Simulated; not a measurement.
# The series with 47 electrons, Ag to No⁵⁵⁺

The task here is to estimate one member of a computed series from the others.

The numbers are computed with a radial shooting solver on a logarithmic mesh, Libxc functionals (scalar-relativistic Kohn-Sham, r2SCAN, spin-polarised, spherical densities, finite nucleus; open shells are filled with parallel spins first), except any that are marked as measured or tabulated.

## Starting point

```
electrons     : 47
ions          : Ag, Te⁵⁺, La¹⁰⁺, Sm¹⁵⁺, Ho²⁰⁺, Hf²⁵⁺, Ir³⁰⁺, Pb³⁵⁺, Fr⁴⁰⁺, U⁴⁵⁺, Bk⁵⁰⁺, No⁵⁵⁺
configuration : [Kr] 4d10 5s1
```

Outer shells as boxes (Hund's rule):

[Kr] 4d10 5s1
```
[Kr] core
4d [↑↓][↑↓][↑↓][↑↓][↑↓]
5s [↑ ]
```

The first run:

Settings of this run:

```text
Z 47
configuration [Kr] 4d10 5s1
relativity scalar-relativistic
functional r2scan,r2scan
spin polarised
nucleus finite rms 4.5454 fm
c 137.035999084
```

Steps of the session up to this table: Ag; Te⁵⁺; La¹⁰⁺; Sm¹⁵⁺; Ho²⁰⁺; Hf²⁵⁺; Ir³⁰⁺; Pb³⁵⁺; Fr⁴⁰⁺; U⁴⁵⁺; Bk⁵⁰⁺; No⁵⁵⁺.

One of the session's tables, all rows but one given; the rest of the session is left out.

```
  ion  E (hartree)  ε(4p up) (eV)  ε(4d up) (eV)  ε(4d down) (eV)  ε(5s up) (eV)
   Ag  -5316.67557        -60.251         -7.716           -7.500         -4.961
 Te⁵⁺  -6789.69432        -175.12        -99.941          -99.533        -65.755
La¹⁰⁺   -8468.6258        -344.63        -245.02          -244.48        -162.26
Sm¹⁵⁺  -10358.8704        -562.44        -436.71          -436.04        -291.04
Ho²⁰⁺  -12467.5939        -827.41        -673.41          -672.61        -451.65
Hf²⁵⁺  -14803.4192        -1139.5        -954.54          -953.61        -644.47
Ir³⁰⁺  -17376.7841        -1499.2        -1279.9          -1278.8        -870.36
Pb³⁵⁺  -20199.9807        -1907.2        -1649.5          -1648.3        -1130.5
Fr⁴⁰⁺  -23287.6265        -2364.4        -2063.6          -2062.2        -1426.6
 U⁴⁵⁺  -26657.7634        -2871.8        -2522.2          -2520.7        -1760.4
Bk⁵⁰⁺  -30333.4958        -3430.8        -3025.8          -3024.1        -2134.7
No⁵⁵⁺            ?              ?              ?                ?              ?
```

**Question.** Estimate the row for No⁵⁵⁺.

As computed: E (hartree): -34340.4173; ε(4p up) (eV): -4042.7; ε(4d up) (eV): -3574.7; ε(4d down) (eV): -3572.8; ε(5s up) (eV): -2552.5. In the column «E (hartree)» it is the lowest.

What this shows: From Ag to No⁵⁵⁺ the 5s up level deepens by a factor 515 and shrinks by a factor 6.97. The order of these tabulated levels, which need not hold every outer shell, does not change along the series. The configuration is held, so it need not be the ground state of every ion.

Cost: 12 timed runs behind this took 0.1 to 0.13 s of wall time each (median 0.11 s), on one thread (processor not recorded).
